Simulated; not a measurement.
# CH3BN2O: single points with varied inputs

How do the results and run time of CH3BN2O respond when the settings are drawn wide?

Computed with an electronic-structure code, Gaussian basis. Level: the settings change from run to run.

**1. The geometry**

The geometry comes from an earlier relaxation with PBE0-D4 in a triple-zeta def2 set; it is a stationary point, not always the lowest conformer.

SMILES `N#CB(N)O`, 8 atoms, charge 0, spin multiplicity 1.

Atoms are counted from 1 here; the program's logs count them from 0.

Bond lengths: N1–C2 1.151 Å, C2–B3 1.560 Å, B3–N4 1.391 Å, B3–O5 1.362 Å, N4–H6 1.003 Å, N4–H7 1.006 Å, O5–H8 0.959 Å. Angles: N1–C2–B3 178.4°, C2–B3–N4 119.0°, C2–B3–O5 120.2°, N4–B3–O5 120.8°, B3–N4–H6 123.0°, B3–N4–H7 122.0°, H6–N4–H7 115.0°, B3–O5–H8 114.0°.

**2. rPW86-PBE/pcseg-2**

Set apart from the defaults: multiplicity 3, high accuracy, the search for lower states set to light.

The input, in.yaml:

```yaml
crystal:
  periodic: [false, false, false]
  atoms:
    - {symbol: N, position_ang: [1.543987, -1.650125, 1.312472]}
    - {symbol: C, position_ang: [0.830176, -0.971610, 0.716901]}
    - {symbol: B, position_ang: [-0.161666, -0.085918, -0.098275]}
    - {symbol: N, position_ang: [0.101251, 1.273303, -0.230786]}
    - {symbol: O, position_ang: [-1.266610, -0.641758, -0.668991]}
    - {symbol: H, position_ang: [0.904239, 1.717379, 0.175177]}
    - {symbol: H, position_ang: [-0.507513, 1.885735, -0.746138]}
    - {symbol: H, position_ang: [-1.351761, -1.584205, -0.516159]}
basis:
  gaussian: {orbitals: pcseg-2}
magnetization: {spin_polarized: true, initial_magnetization: 2}
hamiltonian: {xc: {name: rPW86-PBE}}
accuracy: high
scf: {lower_state_search: light}
output: {forces: true}
```

Command:

```console
dft run in.yaml --threads 2 --pin off --events-out ev --progress --plain --max-ram 4352MiB
```

The log of the run:

```text
Functional definition: rPW86-PBE
  name "rPW86-PBE"
  cite "Murray, Lee & Langreth, J. Chem. Theory Comput. 5, 2754 (2009) doi:10.1021/ct900365q"
  cite "Perdew, Burke & Ernzerhof, Phys. Rev. Lett. 77, 3865 (1996) doi:10.1103/PhysRevLett.77.3865"
  parent pbe
  exchange = rpw86_x
  correlation = pbe_c
3398 factors; integrals over basis functions are off by at most 2.1e-8 eV
mean field evaluation 1: about -6787.3682 eV, gradient 6.1e1 eV
mean field evaluation 2: about -6626.6975 eV, gradient 1.3e2 eV
mean field evaluation 4: about -6800.6222 eV, gradient 1.7e1 eV
mean field evaluation 8: about -6802.5083 eV, gradient 1.0e1 eV
mean field evaluation 16: about -6803.1643 eV, gradient 2.8e-2 eV
mean field evaluation 32: about -6795.6268 eV, gradient 2.6e1 eV
mean field evaluation 64: about -6802.8474 eV, gradient 5.7e-1 eV
mean field evaluation 96: about -6802.9954 eV, gradient 5.8e-1 eV
mean field -6803.16431335 eV, -250.0116771651 hartree, gradient 2.1e-8 eV, S^2 2.003922; 8 other end points of the search recorded, 0 dependent functions left out
the calculation of the forces begins
reference -6803.16432733 eV, -250.0116776789 hartree; 19, 17 occupied and 173, 175 virtual orbitals, 3398 factors
Total energy: -6803.16432733 eV, -250.0116776789 hartree
Atom 0 at     1.543987    -1.650125     1.312472 Å, force     5.311546    -5.008442     4.422839 eV/Å
Atom 1 at     0.830176    -0.971610     0.716901 Å, force    -6.130613     6.195136    -5.195531 eV/Å
Atom 2 at    -0.161666    -0.085918    -0.098275 Å, force     2.376627    -4.652873     2.506552 eV/Å
Atom 3 at     0.101251     1.273303    -0.230786 Å, force     0.199434     2.983406    -0.527533 eV/Å
Atom 4 at    -1.266610    -0.641758    -0.668991 Å, force    -1.839453     0.241767    -1.205364 eV/Å
Atom 5 at     0.904239     1.717379     0.175177 Å, force     0.321370     0.199896     0.157618 eV/Å
Atom 6 at    -0.507513     1.885735    -0.746138 Å, force    -0.222529     0.351780    -0.216271 eV/Å
Atom 7 at    -1.351761    -1.584205    -0.516159 Å, force    -0.016383    -0.310670     0.057690 eV/Å
Dipole moment:    -0.338789     0.853897    -0.398970 e Å
```

Wall time 79 s (2 threads of Arm Neoverse V1, shared host); peak memory 1.2 GiB.

Largest force 10.147 eV/Å, dipole 4.81 D, ⟨S²⟩ 2.004.

**3. r2SCANh/ANO-RCC-VTZP**

Set apart from the defaults: finite nuclei, D4 dispersion.

Edit in.yaml of step 2 so:

```diff
@@ -12,7 +12,3 @@
 basis:
-  gaussian: {orbitals: pcseg-2}
-magnetization: {spin_polarized: true, initial_magnetization: 2}
-hamiltonian: {xc: {name: rPW86-PBE}}
-accuracy: high
-scf: {lower_state_search: light}
-output: {forces: true}
+  gaussian: {orbitals: ANO-RCC-VTZP, nuclear_model: gaussian}
+hamiltonian: {xc: {name: r2SCANh}, dispersion: d4}
```

Launched as before.

The log of the run:

```text
Functional definition: r2SCANh
  name "r2SCANh"
  cite "Bursch, Neugebauer, Ehlert & Grimme, J. Chem. Phys. 156, 134105 (2022) doi:10.1063/5.0086040"
  cite "Furness, Kaplan, Ning, Perdew & Sun, J. Phys. Chem. Lett. 11, 8208 (2020) doi:10.1021/acs.jpclett.0c02405"
  cite "Furness, Kaplan, Ning, Perdew & Sun, J. Phys. Chem. Lett. 11, 9248 (2020) doi:10.1021/acs.jpclett.0c03077"
  parent r2scan
  parameter a = 0.1
  parameter k0 = 0.174
  parameter k1 = 0.065
  parameter a1 = 4.9479
  exchange = (1 - a)*r2scan_x(k0 = k0, k1 = k1, a1 = a1) + a*exact_x
  correlation = r2scan_c
1326 factors; their error is unknown
mean field evaluation 1: about -6783.5095 eV, gradient 7.9e1 eV
mean field evaluation 2: about -6770.4839 eV, gradient 1.1e2 eV
mean field evaluation 4: about -6794.0469 eV, gradient 1.1e1 eV
mean field evaluation 8: about -6794.3063 eV, gradient 3.1e-1 eV
mean field evaluation 16: about -6794.2888 eV, gradient 5.4e-5 eV
mean field -6794.28877164 eV, -249.6855070234 hartree, gradient 5.4e-5 eV, S^2 0.000000; 0 other end points of the search recorded, 0 dependent functions left out
reference -6794.28878778 eV, -249.6855076167 hartree; 18, 18 occupied and 174, 174 virtual orbitals, 1326 factors
Total energy: -6794.32263796 eV, -249.6867515878 hartree
Relativity: scalar
```

Run time: 8 s. Hardware: 2 threads of Arm Neoverse V1, shared host; peak memory 0.38 GiB.

**4. PBE0/6-31G**

This run has charge -1, multiplicity 2, D4 dispersion, high accuracy.

Edit in.yaml of step 3 so:

```diff
@@ -12,3 +12,6 @@
 basis:
-  gaussian: {orbitals: ANO-RCC-VTZP, nuclear_model: gaussian}
-hamiltonian: {xc: {name: r2SCANh}, dispersion: d4}
+  gaussian: {orbitals: 6-31G}
+total_charge: -1
+magnetization: {spin_polarized: true, initial_magnetization: 1}
+hamiltonian: {xc: {name: PBE0}, dispersion: d4}
+accuracy: high
```

Same command.

The log of the run:

```text
Functional definition: PBE0
  name "PBE0"
  cite "Adamo & Barone, J. Chem. Phys. 110, 6158 (1999) doi:10.1063/1.478522"
  cite "Perdew, Burke & Ernzerhof, Phys. Rev. Lett. 77, 3865 (1996) doi:10.1103/PhysRevLett.77.3865"
  parent pbe
  parameter a = 0.25
  parameter kappa = 0.804
  parameter beta = 0.06672455060314922
  exchange = (1 - a)*pbe_x(kappa = kappa, mu = beta*pi^2/3) + a*exact_x
  correlation = pbe_c(beta = beta)
1286 factors; integrals over basis functions are off by at most 3.2e-9 eV
mean field evaluation 1: about -6774.4649 eV, gradient 3.4e1 eV
mean field evaluation 2: about -6767.1414 eV, gradient 5.2e1 eV
mean field evaluation 4: about -6779.5504 eV, gradient 2.3e0 eV
mean field evaluation 8: about -6779.5702 eV, gradient 1.3e-1 eV
mean field evaluation 16: about -6779.5704 eV, gradient 8.4e-5 eV
mean field -6779.57042318 eV, -249.1446176940 hartree, gradient 5.0e-8 eV, S^2 0.754299; 2 other end points of the search recorded, 0 dependent functions left out
reference -6779.57042489 eV, -249.1446177570 hartree; 19, 18 occupied and 32, 33 virtual orbitals, 1286 factors
Total energy: -6779.69673798 eV, -249.1492596773 hartree
```

Run time: 3.4 s. Hardware: 2 threads of Arm Neoverse V1, shared host; peak memory 0.36 GiB.

⟨S²⟩ 0.754.

**5. LC-wPBE/pcseg-2**

Options: coordinates scaled by 1.25, relativity set to none, the search for lower states set to light.

The input, in.yaml:

```yaml
crystal:
  periodic: [false, false, false]
  atoms:
    - {symbol: N, position_ang: [1.929983, -2.062657, 1.640590]}
    - {symbol: C, position_ang: [1.037720, -1.214512, 0.896127]}
    - {symbol: B, position_ang: [-0.202083, -0.107397, -0.122844]}
    - {symbol: N, position_ang: [0.126563, 1.591629, -0.288482]}
    - {symbol: O, position_ang: [-1.583262, -0.802198, -0.836239]}
    - {symbol: H, position_ang: [1.130299, 2.146724, 0.218971]}
    - {symbol: H, position_ang: [-0.634391, 2.357168, -0.932673]}
    - {symbol: H, position_ang: [-1.689702, -1.980256, -0.645199]}
basis:
  gaussian: {orbitals: pcseg-2}
hamiltonian: {xc: {name: LC-wPBE}, pseudopotentials: {relativity: none}}
scf: {lower_state_search: light}
output: {forces: true}
```

Same command.

The log of the run:

```text
Functional definition: LC-wPBE
  name "LC-wPBE"
  cite "Vydrov & Scuseria, J. Chem. Phys. 125, 234109 (2006) doi:10.1063/1.2409292"
  cite "Heyd & Scuseria, J. Chem. Phys. 120, 7274 (2004) doi:10.1063/1.1668634"
  cite "Ernzerhof & Perdew, J. Chem. Phys. 109, 3313 (1998) doi:10.1063/1.476928"
  cite "Perdew, Burke & Ernzerhof, Phys. Rev. Lett. 77, 3865 (1996) doi:10.1103/PhysRevLett.77.3865"
  parent pbe
  parameter omega = 0.4/bohr
  exchange = pbe_x_sr(omega) + exact_x_lr(omega)
  correlation = pbe_c
952 factors; their error is unknown
291 factors; integrals over basis functions are off by at most 9.3e-5 eV
mean field evaluation 1: about -6768.9286 eV, gradient 7.1e1 eV
mean field evaluation 2: about -6749.4759 eV, gradient 1.2e2 eV
mean field evaluation 4: about -6779.1390 eV, gradient 9.2e0 eV
mean field evaluation 8: about -6779.3226 eV, gradient 2.9e-1 eV
mean field evaluation 16: about -6779.2616 eV, gradient 1.5e-3 eV
mean field -6779.26161538 eV, -249.1332692167 hartree, gradient 5.7e-5 eV, S^2 0.000000; 0 other end points of the search recorded, 0 dependent functions left out
the calculation of the forces begins
reference -6779.26161539 eV, -249.1332692170 hartree; 18, 18 occupied and 174, 174 virtual orbitals, 952 factors
Total energy: -6779.26161539 eV, -249.1332692170 hartree
Atom 0 at     1.929983    -2.062657     1.640590 Å, force    -9.945654     9.451709    -8.297681 eV/Å
Atom 1 at     1.037720    -1.214512     0.896127 Å, force     7.083206    -6.865583     5.938458 eV/Å
Atom 2 at    -0.202083    -0.107397    -0.122844 Å, force    -1.190957     1.602063    -1.096072 eV/Å
Atom 3 at     0.126563     1.591629    -0.288482 Å, force    -0.243610    -0.934447     0.051536 eV/Å
Atom 4 at    -1.583262    -0.802198    -0.836239 Å, force     4.443519    -2.746430     3.385004 eV/Å
Atom 5 at     1.130299     2.146724     0.218971 Å, force    -4.675769    -2.751952    -2.327607 eV/Å
Atom 6 at    -0.634391     2.357168    -0.932673 Å, force     3.488753    -3.702369     2.995503 eV/Å
Atom 7 at    -1.689702    -1.980256    -0.645199 Å, force     1.040512     5.947009    -0.649141 eV/Å
Dipole moment:    -0.351340     0.570497    -0.344885 e Å
```

It took 3.1 s on 2 threads of Arm Neoverse V1, shared host; peak memory 0.36 GiB.

Largest force 16.034 eV/Å, dipole 3.62 D.

**6. PBEsol/def2-TZVPP**

Set apart from the defaults: D4 dispersion, the search for lower states set to light.

The input, in.yaml:

```yaml
crystal:
  periodic: [false, false, false]
  atoms:
    - {symbol: N, position_ang: [1.543987, -1.650125, 1.312472]}
    - {symbol: C, position_ang: [0.830176, -0.971610, 0.716901]}
    - {symbol: B, position_ang: [-0.161666, -0.085918, -0.098275]}
    - {symbol: N, position_ang: [0.101251, 1.273303, -0.230786]}
    - {symbol: O, position_ang: [-1.266610, -0.641758, -0.668991]}
    - {symbol: H, position_ang: [0.904239, 1.717379, 0.175177]}
    - {symbol: H, position_ang: [-0.507513, 1.885735, -0.746138]}
    - {symbol: H, position_ang: [-1.351761, -1.584205, -0.516159]}
basis:
  gaussian: {orbitals: def2-TZVPP}
hamiltonian: {xc: {name: PBEsol}, dispersion: d4}
scf: {lower_state_search: light}
output: {forces: true}
```

The command is unchanged.

The log of the run:

```text
Functional definition: PBEsol
  name "PBEsol"
  cite "Perdew et al., Phys. Rev. Lett. 100, 136406 (2008) doi:10.1103/PhysRevLett.100.136406"
  cite "Perdew, Burke & Ernzerhof, Phys. Rev. Lett. 77, 3865 (1996) doi:10.1103/PhysRevLett.77.3865"
  parent pbesol
  exchange = pbesol_x
  correlation = pbesol_c
987 factors; their error is unknown
mean field evaluation 1: about -6746.3246 eV, gradient 8.9e1 eV
mean field evaluation 2: about -6718.8417 eV, gradient 1.4e2 eV
mean field evaluation 4: about -6759.4986 eV, gradient 2.2e1 eV
mean field evaluation 8: about -6760.5167 eV, gradient 1.0e-1 eV
mean field evaluation 16: about -6760.5117 eV, gradient 5.1e-4 eV
mean field -6760.51171878 eV, -248.4442232256 hartree, gradient 5.5e-5 eV, S^2 0.000000; 0 other end points of the search recorded, 0 dependent functions left out
the calculation of the forces begins
reference -6760.51175427 eV, -248.4442245300 hartree; 18, 18 occupied and 179, 179 virtual orbitals, 987 factors
Total energy: -6760.55408582 eV, -248.4457801856 hartree
Atom 0 at     1.543987    -1.650125     1.312472 Å, force     0.905589    -0.871459     0.758020 eV/Å
Atom 1 at     0.830176    -0.971610     0.716901 Å, force    -0.938863     0.909912    -0.787450 eV/Å
Atom 2 at    -0.161666    -0.085918    -0.098275 Å, force     0.276876    -0.232820     0.224772 eV/Å
Atom 3 at     0.101251     1.273303    -0.230786 Å, force    -0.051884    -0.187378     0.008370 eV/Å
Atom 4 at    -1.266610    -0.641758    -0.668991 Å, force    -0.247608     0.424744    -0.248105 eV/Å
Atom 5 at     0.904239     1.717379     0.175177 Å, force     0.373986     0.197244     0.191180 eV/Å
Atom 6 at    -0.507513     1.885735    -0.746138 Å, force    -0.285984     0.292721    -0.243215 eV/Å
Atom 7 at    -1.351761    -1.584205    -0.516159 Å, force    -0.032112    -0.532965     0.096428 eV/Å
Dipole moment:    -0.332624     0.484898    -0.314431 e Å
```

It took 2.4 s on 2 threads of Arm Neoverse V1, shared host; peak memory 0.36 GiB.

Largest force 1.526 eV/Å, dipole 3.20 D.

(Continued in part 2 of 2.)
